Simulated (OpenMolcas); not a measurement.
**Pa³⁺ among point charges: CASSCF and CASPT2 levels and susceptibility**

How does a field of 8 point charges split the states of Pa³⁺, and what χT follows?

Program: OpenMolcas 26.06. Level of theory: state-averaged CASSCF and CASPT2, spin-orbit coupling by RASSI with atomic mean-field integrals. These are calculated values, not measurements, unless marked.

## 1. The system

| Property | Result |
| --- | --- |
| Species | Pa³⁺ (protactinium, Z = 91, 88 electrons) |
| Basis | ANO-RCC-VTZP [9s8p6d4f2g1h], 120 functions |
| Scalar Hamiltonian | DKH2, point nucleus |
| Inactive shells | 1s 2s 2p 3s 3p 3d 4s 4p 4d 4f 5s 5p 5d 6s 6p |
| Active space | 2 electrons in 7 orbitals (5f) |
| Some configurations of this space | 5f² |
| Orbitals | optimised for the highest spin of each parity, averaged over all roots |

Outer shells as boxes (Hund's rule):

5f2
```
5f [↑ ][↑ ][  ][  ][  ][  ][  ]
```

The ion sits among 8 point charges of -1.5 e arranged as a cube (Oh), 3.08 Å from the ion.

Each step is its own input file, run in one work folder so that later steps find the files of earlier ones. Labels, J, g values, rates, χT and fits are worked out afterwards by a script from the matrices that RASSI stores. The input lists half of the charges; inversion (Group=XYZ) makes the rest.

## 2. Basis and integrals

File a.inp:

```
&GATEWAY
Coord
1

Pa 0.0 0.0 0.0
Basis=ANO-RCC-VTZP
Group=XYZ
NoMove
AngMom=0.0 0.0 0.0
AMFI
XField
4 Angstrom 0
1.778239 1.778239 1.778239 -1.500000
1.778239 1.778239 -1.778239 -1.500000
1.778239 -1.778239 1.778239 -1.500000
1.778239 -1.778239 -1.778239 -1.500000
&SEWARD
```

On the command line:

```sh
$ OMP_NUM_THREADS=1 MOLCAS_MEM=2252 MOLCAS_PROJECT=a pymolcas a.inp > a.log
```

Log:

```text
Basis set label: PA.ANO-RCC...9S8P6D4F2G1H.

      Electronic valence basis set:
      ------------------
      Associated Effective Charge  91.000000 au
      Associated Actual Charge     91.000000 au
      Nuclear Model: Point charge

      Shell  nPrim  nBasis  Cartesian Spherical Contaminant
         s      27       9        X
         p      24       8        X
         d      18       6                 X
         f      14       4                 X
         g       6       2                 X
         h       3       1                 X
                  Relativistic Douglas-Kroll-Hess integrals:
                    - DKH order of Hamiltonian: 2
                    - DKH order of Properties : 0
                  Atomic mean-field integrals
```

## 3. Reference wave functions, triplets of even parity, 21 roots

File a.inp:

```
&RASSCF
FileOrb=start.orb
Symmetry=1
Spin=3
nActEl=2 0 0
Inactive=21 22
Ras2=0 7
CIRoot=21 21 1
SDav=21
CIMx=300
Iter=120 100
PrWF=0.3
OrbListing=Nothing
MaxOrb=0
>>> COPY $Project.JobIph JOB001
```

start.orb holds the contracted functions of the basis, ordered by shell, or the orbitals of the step before.

Log:

```text
Wave function specifications:
      -----------------------------

      Number of closed shell electrons          86
      Number of electrons in active shells       2
      Max number of holes in RAS1 space          0
      Max nr of electrons in RAS3 space          0
      Number of inactive orbitals               43
      Number of active orbitals                  7
      Number of secondary orbitals              70
      Spin quantum number                      1.0
      State symmetry                             1
Orbital specifications:
      -----------------------

      Symmetry species                           1   2
                                                ag  au
      Frozen orbitals                            0   0
      Inactive orbitals                         21  22
      Active orbitals                            0   7
      RAS1 orbitals                              0   0
      RAS2 orbitals                              0   7
      RAS3 orbitals                              0   0
      Secondary orbitals                        36  34
      Deleted orbitals                           0   0
      Number of basis functions                 57  63
      Number of CSFs                            21
      Number of root(s) required                21
      Iter CI   SX   CI       RASSCF       Energy    max ROT     max BLB   max BLB  Level Ln srch  Step   QN
          iter iter root      energy       change     param      element    value   shift minimum  type update
 Nr of preliminary CI iterations:   1
      Total energies have been shifted. Add               -27000.00 au
        1   1   11    0  -182.65127464    0.00E+00   6.38E-02   21  31 2  7.05E-02*  0.39   0.00    SX    NO
        2   1   10    0  -182.66261060   -1.13E-02*  5.50E-03   21  24 1 -2.39E-02*  0.43   0.00    SX    NO
        3   1   10    0  -182.66338746   -7.77E-04*  3.41E-03   21  31 2  6.59E-03*  0.43   0.00    SX    NO
        4   1    9    0  -182.66347117   -8.37E-05*  7.33E-04   21  24 1 -2.73E-03*  0.43   0.00    SX    NO
        5   1    8    0  -182.66348164   -1.05E-05*  2.66E-04   22  32 2  8.37E-04*  0.43   0.90    QN   YES
        6   1    8    0  -182.66348328   -1.63E-06*  1.08E-04   22  32 2  1.69E-04*  0.43   1.23    QN   YES
        7   1    6    0  -182.66348337   -9.50E-08*  2.38E-05   22  26 2 -5.15E-05   0.43   1.11    QN   YES
        8   1    5    0  -182.66348338   -6.08E-09   1.19E-05   22  26 2 -1.81E-05   0.43   1.51    QN   YES
      Convergence after  8 iterations
        9   1    5    0  -182.66348338   -1.11E-09   1.19E-05   21  31 2 -3.08E-06   0.43   1.51    QN   YES
      Natural orbitals and occupation numbers for root  1
      sym 2:  -0.000000   0.017984   0.017984   0.656224   0.325792   0.325792   0.656224
      Natural orbitals and occupation numbers for root  2
      sym 2:   0.656550   0.018500   0.324950   0.324950  -0.000000   0.656550   0.018500
      Natural orbitals and occupation numbers for root  3
      sym 2:   0.026206   0.026206   0.660708   0.313086   0.660708  -0.000000   0.313086
::    RASSCF root number  1 Total energy: -27182.68356473
::    RASSCF root number  2 Total energy: -27182.68356473
::    RASSCF root number  3 Total energy: -27182.68356473
::    RASSCF root number  4 Total energy: -27182.68331145
::    RASSCF root number  5 Total energy: -27182.68331145
::    RASSCF root number  6 Total energy: -27182.68098962
::    RASSCF root number  7 Total energy: -27182.68098962
::    RASSCF root number  8 Total energy: -27182.68098962
::    RASSCF root number  9 Total energy: -27182.68086741
::    RASSCF root number 10 Total energy: -27182.68086741
::    RASSCF root number 11 Total energy: -27182.68086741
::    RASSCF root number 12 Total energy: -27182.66547231
::    RASSCF root number 13 Total energy: -27182.66346653
::    RASSCF root number 14 Total energy: -27182.66346653
::    RASSCF root number 15 Total energy: -27182.66346653
::    RASSCF root number 16 Total energy: -27182.66258655
::    RASSCF root number 17 Total energy: -27182.66258655
::    RASSCF root number 18 Total energy: -27182.66258655
::    RASSCF root number 19 Total energy: -27182.59554373
::    RASSCF root number 20 Total energy: -27182.59554373
::    RASSCF root number 21 Total energy: -27182.59554373
```

## 4. CASSCF: singlets of even parity, 28 roots

File a.inp:

```
&RASSCF
FileOrb=start.orb
Symmetry=1
Spin=1
nActEl=2 0 0
Inactive=21 22
Ras2=0 7
CIRoot=28 28 1
SDav=28
CIMx=300
Iter=120 100
PrWF=0.3
OrbListing=Nothing
MaxOrb=0
CIOnly
>>> COPY $Project.JobIph JOB002
```

Log:

```text
Wave function specifications:
      -----------------------------

      Number of closed shell electrons          86
      Number of electrons in active shells       2
      Max number of holes in RAS1 space          0
      Max nr of electrons in RAS3 space          0
      Number of inactive orbitals               43
      Number of active orbitals                  7
      Number of secondary orbitals              70
      Spin quantum number                      0.0
      State symmetry                             1
Orbital specifications:
      -----------------------

      Symmetry species                           1   2
                                                ag  au
      Frozen orbitals                            0   0
      Inactive orbitals                         21  22
      Active orbitals                            0   7
      RAS1 orbitals                              0   0
      RAS2 orbitals                              0   7
      RAS3 orbitals                              0   0
      Secondary orbitals                        36  34
      Deleted orbitals                           0   0
      Number of basis functions                 57  63
      Number of CSFs                            28
      Number of root(s) required                28
      Iter CI   SX   CI       RASSCF       Energy    max ROT     max BLB   max BLB  Level Ln srch  Step   QN
          iter iter root      energy       change     param      element    value   shift minimum  type update
 Nr of preliminary CI iterations:   1
        1   1    0    0-27182.61882812    0.00E+00   0.00E+00   29  45 2 -3.32E-03*  0.00   0.00    SX    NO
      Natural orbitals and occupation numbers for root  1
      sym 2:   0.817455   0.016887   0.182562   0.802013   0.020159   0.160894   0.000031
      Natural orbitals and occupation numbers for root  2
      sym 2:   0.193771   0.021259   0.000110   0.823019   0.015225   0.152874   0.793741
      Natural orbitals and occupation numbers for root  3
      sym 2:   0.146680   0.027772   0.823145   0.028399   0.824763   0.000000   0.149240
::    RASSCF root number  1 Total energy: -27182.66088826
::    RASSCF root number  2 Total energy: -27182.66088826
::    RASSCF root number  3 Total energy: -27182.66088826
::    RASSCF root number  4 Total energy: -27182.66041153
::    RASSCF root number  5 Total energy: -27182.66041153
::    RASSCF root number  6 Total energy: -27182.65933358
::    RASSCF root number  7 Total energy: -27182.65933358
::    RASSCF root number  8 Total energy: -27182.65933358
::    RASSCF root number  9 Total energy: -27182.65796979
::    RASSCF root number 10 Total energy: -27182.61787481
::    RASSCF root number 11 Total energy: -27182.61787481
::    RASSCF root number 12 Total energy: -27182.61482917
::    RASSCF root number 13 Total energy: -27182.61482917
::    RASSCF root number 14 Total energy: -27182.61482917
::    RASSCF root number 15 Total energy: -27182.60383616
::    RASSCF root number 16 Total energy: -27182.60383616
::    RASSCF root number 17 Total energy: -27182.60367516
::    RASSCF root number 18 Total energy: -27182.60367516
::    RASSCF root number 19 Total energy: -27182.60367516
::    RASSCF root number 20 Total energy: -27182.60338714
::    RASSCF root number 21 Total energy: -27182.60050659
::    RASSCF root number 22 Total energy: -27182.60050659
::    RASSCF root number 23 Total energy: -27182.60050659
::    RASSCF root number 24 Total energy: -27182.59998049
::    RASSCF root number 25 Total energy: -27182.59998049
::    RASSCF root number 26 Total energy: -27182.59998049
::    RASSCF root number 27 Total energy: -27182.59922266
::    RASSCF root number 28 Total energy: -27182.48472312
```

CIOnly: the orbitals of an earlier block are kept, and only the CI is solved.

## 5. RASSI: spin-orbit coupling between the states

File a.inp:

```
&RASSI
NrOfJobIphs=2 21 28
1 2 3 4 5 6 7 8 9 10 11 12 13 14 15 16 17 18 19 20 21
1 2 3 4 5 6 7 8 9 10 11 12 13 14 15 16 17 18 19 20 21 22 23 24 25 26 27
28
IphNames
JOB001
JOB002
EJob
SpinOrbit
DIPRint=1.0
SOCoupling=1000.0
Subsets=2
Property=9
'ANGMOM' 1 'ANGMOM' 2 'ANGMOM' 3 'MLTPL  1' 1 'MLTPL  1' 2 'MLTPL  1' 3
'AMFI' 1 'AMFI' 2 'AMFI' 3
SOProperty=3
'ANGMOM' 1 'ANGMOM' 2 'ANGMOM' 3
```

Log:

```text
SPIN-FREE ENERGIES:
  (Shifted by EMIN (a.u.) =     -27182.6835647314)

 SF State       Relative EMIN(au)   Rel lowest level(eV)    D:o, cm**(-1)      L_eff

     1             0.0000000000        0.0000000000              0.0000         5.0
     2             0.0000000000        0.0000000000              0.0000         5.0
     3             0.0000000000        0.0000000000              0.0000         5.0
     4             0.0002532815        0.0068921405             55.5889         5.0
     5             0.0002532815        0.0068921405             55.5889         5.0
     6             0.0025751069        0.0700722292            565.1706         5.0
     7             0.0025751069        0.0700722292            565.1706         5.0
     8             0.0025751069        0.0700722292            565.1706         5.0
     9             0.0026973177        0.0733977524            591.9928         5.0
    10             0.0026973177        0.0733977524            591.9928         5.0
    11             0.0026973177        0.0733977524            591.9928         5.0
    12             0.0180924229        0.4923199085           3970.8279         3.0
    13             0.0200982016        0.5468999275           4411.0454         3.0
    14             0.0200982016        0.5468999275           4411.0454         3.0
    15             0.0200982016        0.5468999275           4411.0454         3.0
    16             0.0209781862        0.5708455273           4604.1797         3.0
    17             0.0209781862        0.5708455273           4604.1797         3.0
    18             0.0209781862        0.5708455273           4604.1797         3.0
    22             0.0226764763        0.6170583549           4976.9113         4.0
    23             0.0226764763        0.6170583549           4976.9113         4.0
    24             0.0226764763        0.6170583549           4976.9113         4.0
    25             0.0231531969        0.6300305844           5081.5394         4.0
    26             0.0231531969        0.6300305844           5081.5394         4.0
    27             0.0242311553        0.6593633261           5318.1239         4.0
    28             0.0242311553        0.6593633261           5318.1239         4.0
    29             0.0242311553        0.6593633261           5318.1239         4.0
    30             0.0255949443        0.6964739155           5617.4410         4.0
    31             0.0656899223        1.7875138472          14417.2715         2.1
    32             0.0656899223        1.7875138472          14417.2715         2.1
    33             0.0687355645        1.8703899941          15085.7127         2.2
    34             0.0687355645        1.8703899941          15085.7127         2.2
    35             0.0687355645        1.8703899941          15085.7127         2.2
    36             0.0797285725        2.1695249810          17498.3991         6.0
    37             0.0797285725        2.1695249810          17498.3991         6.0
    38             0.0798895720        2.1739060013          17533.7344         6.0
    39             0.0798895720        2.1739060013          17533.7344         6.0
    40             0.0798895720        2.1739060013          17533.7344         6.0
    41             0.0801775959        2.1817435298          17596.9483         6.0
    42             0.0830581371        2.2601270502          18229.1540         6.0
    43             0.0830581371        2.2601270502          18229.1540         6.0
Eigenvalues of complex Hamiltonian:
   -----------------------------------
  (Shifted by EMIN (a.u.) =     -27182.6835647314)

 SO State       Relative EMIN(au)   Rel lowest level(eV)    D:o, cm**(-1)     J-value

     1            -0.0259505747        0.0000000000              0.0000         3.0
     2            -0.0259505747        0.0000000001              0.0000         3.4
     3            -0.0259505747        0.0000000000              0.0000         3.1
     4            -0.0243204224        0.0443587039            357.7771         3.5
     5            -0.0243204223        0.0443587042            357.7771         2.8
     6            -0.0239296391        0.0549924568            443.5441         3.7
     7            -0.0239296391        0.0549924572            443.5441         1.7
     8            -0.0239296392        0.0549924563            443.5441         3.8
     9            -0.0234987329        0.0667180144            538.1171         3.2
    10            -0.0031111234        0.6214931308           5012.6802         4.1
    11            -0.0031111234        0.6214931309           5012.6802         3.8
    12            -0.0031111234        0.6214931308           5012.6802         4.0
    13            -0.0029137377        0.6268642675           5056.0013         3.6
    14            -0.0029137378        0.6268642670           5056.0013         4.4
    15            -0.0022113193        0.6459780466           5210.1643         3.3
    16            -0.0022113193        0.6459780469           5210.1643         3.3
    17            -0.0022113193        0.6459780462           5210.1643         4.1
    18            -0.0013689569        0.6688998944           5395.0415         4.8
    19            -0.0013689569        0.6688998955           5395.0415         3.5
    20            -0.0013689569        0.6688998947           5395.0415         3.5
    21             0.0005674717        0.7215928009           5820.0384         2.0
    22             0.0005674716        0.7215928005           5820.0384         1.1
    23             0.0007428660        0.7263655254           5858.5331         2.2
    24             0.0007428661        0.7263655257           5858.5331         2.3
    25             0.0007428661        0.7263655260           5858.5331         2.3
    26             0.0145017493        1.1007638124           8878.2589         3.0
    27             0.0145017493        1.1007638123           8878.2589         3.1
    28             0.0145017493        1.1007638124           8878.2589         3.3
    29             0.0155235132        1.1285674250           9102.5102         2.4
    30             0.0155235132        1.1285674250           9102.5102         3.8
    31             0.0155235132        1.1285674252           9102.5102         3.8
    32             0.0155515980        1.1293316503           9108.6740         2.8
    33             0.0155538835        1.1293938426           9109.1757         3.1
    34             0.0155538835        1.1293938430           9109.1757         3.5
    35             0.0157789153        1.1355172690           9158.5644         3.9
    36             0.0162008502        1.1469987033           9251.1684         2.9
    37             0.0162008502        1.1469987033           9251.1684         2.9
    38             0.0162008502        1.1469987038           9251.1684         2.7
    39             0.0168002890        1.1633102622           9382.7300         2.7
    40             0.0168002890        1.1633102625           9382.7300         2.7
    41             0.0168002890        1.1633102628           9382.7300         3.3
Weights of the five most important spin-orbit-free states for each spin-orbit state.

 SO State  Total energy (au)           Spin-free states, spin, and weights
 -------------------------------------------------------------------------------------------------------
    1        -0.025951       5 1.0  0.2599    3 1.0  0.2278    2 1.0  0.2142    1 1.0  0.1269    4 1.0  0.0853
    2        -0.025951       2 1.0  0.2159    4 1.0  0.2019    1 1.0  0.1827    3 1.0  0.1703    5 1.0  0.1433
    3        -0.025951       1 1.0  0.2593    4 1.0  0.2305    3 1.0  0.1708    2 1.0  0.1388    5 1.0  0.1146
    4        -0.024320       9 1.0  0.3248    1 1.0  0.1435   10 1.0  0.1155    2 1.0  0.1118   26 0.0  0.0800
    5        -0.024320      11 1.0  0.2752   10 1.0  0.2148    3 1.0  0.1625    7 1.0  0.0873   25 0.0  0.0800
    6        -0.023930      11 1.0  0.1827    9 1.0  0.1746    8 1.0  0.1710    7 1.0  0.1540    5 1.0  0.1451
    7        -0.023930      11 1.0  0.1852   10 1.0  0.1750    8 1.0  0.1694    6 1.0  0.1563    5 1.0  0.1165
    8        -0.023930       9 1.0  0.1856   10 1.0  0.1823    4 1.0  0.1738    7 1.0  0.1717    6 1.0  0.1686
    9        -0.023499       8 1.0  0.2908    6 1.0  0.2908    7 1.0  0.2908   30 0.0  0.0778    3 1.0  0.0130
   10        -0.003111       4 1.0  0.3962    2 1.0  0.1871    3 1.0  0.1850    5 1.0  0.0557   10 1.0  0.0524
   11        -0.003111       5 1.0  0.2914    1 1.0  0.1862    2 1.0  0.1685    4 1.0  0.1606   11 1.0  0.0444
   12        -0.003111       5 1.0  0.3309    1 1.0  0.1859    3 1.0  0.1697    4 1.0  0.1211   11 1.0  0.0523
```

Time for these steps: 11 s (1 thread, shared host).

States without spin-orbit coupling:

```tsv
state	degeneracy	E (cm-1)	free-ion L (%)
3T1	3	0	H (100)
3E	2	56	H (100)
3T1	3	565	H (100)
3T2	3	592	H (99)
3A2	1	3971	F (100)
3T2	3	4411	F (99)
3T1	3	4604	F (99)
1T2	3	4977	G (100)
1E	2	5082	G (100)
1T1	3	5318	G (100)
1A1	1	5617	G (99)
1E	2	14417	D (99)
1T2	3	15086	D (97)
1E	2	17498	I (99)
1T2	3	17534	I (99)
1A2	1	17597	I (100)
1T2	3	18229	I (98)
1T1	3	18345	I (100)
1A1	1	18511	I (99)
3T1	3	19318	P (100)
1A1	1	43641	S (100)
```

With spin-orbit coupling:

| E (cm-1) | Degeneracy | Label | 2S+1 | J | abs mJ (%) |
| --- | --- | --- | --- | --- | --- |
| 0.0 | 3 | T2 | 3 | 4.00 | 3 (58) |
| 357.8 | 2 | E | 3 | 3.99 | 2 (50) |
| 443.5 | 3 | T1 | 3 | 4.00 | 1 (58) |
| 538.1 | 1 | A1 | 3 | 4.00 | 0 (58) |
| 5013 | 3 | T1 | 3 | 4.99 | 3 (56) |
| 5056 | 2 | E | 3 | 4.99 | 2 (50) |
| 5210 | 3 | T2 | 3 | 4.51 | 1 (37) |
| 5395 | 3 | T1 | 3 | 5.00 | 5 (35) |
| 5820 | 2 | E | 3 | 2.02 | 2 (50) |
| 5859 | 3 | T2 | 3 | 2.88 | 1 (58) |
| 8878 | 3 | T2 | 3 | 3.93 | 3 (54) |
| 9103 | 3 | T1 | 3 | 4.24 | 1 (47) |
| 9109 | 1 | A2 | 3 | 3.47 | 2 (96) |
| 9109 | 2 | E | 3 | 4.12 | 2 (48) |
| 9159 | 1 | A1 | 3 | 4.89 | 4 (60) |
| 9251 | 3 | T2 | 3 | 3.53 | 1 (37) |
| 9383 | 3 | T1 | 3 | 3.67 | 3 (39) |
| 9651 | 3 | T2 | 3 | 5.93 | 5 (42) |
| 9726 | 3 | T1 | 3 | 5.41 | 4 (31) |
| 9736 | 1 | A1 | 3 | 5.28 | 4 (69) |
| 10072 | 2 | E | 3 | 5.91 | 0 (43) |
| 10120 | 3 | T2 | 3 | 5.80 | 1 (47) |
| 10195 | 1 | A2 | 3 | 5.72 | 2 (72) |
| 14932 | 3 | T2 | 3 | 4.00 | 3 (58) |

Powder χT (cm³ K/mol): 1.05 at 2 K, 1.05 at 5 K, 1.06 at 10 K, 1.09 at 20 K, 1.15 at 50 K, 1.26 at 100 K, 1.36 at 150 K, 1.44 at 200 K, 1.50 at 250 K, 1.54 at 300 K.

Stevens parameters of the J = 4 multiplet, 538 cm⁻¹ wide (cm⁻¹): B40 = 1.775e-01, B44 = 8.882e-01, B60 = 4.030e-04, B64 = -8.493e-03.

(Continued in part 2 of 2.)

Cost: of two timed runs behind this, the shorter took 11 s of wall time and the longer 32 s, on one thread (processor not recorded).
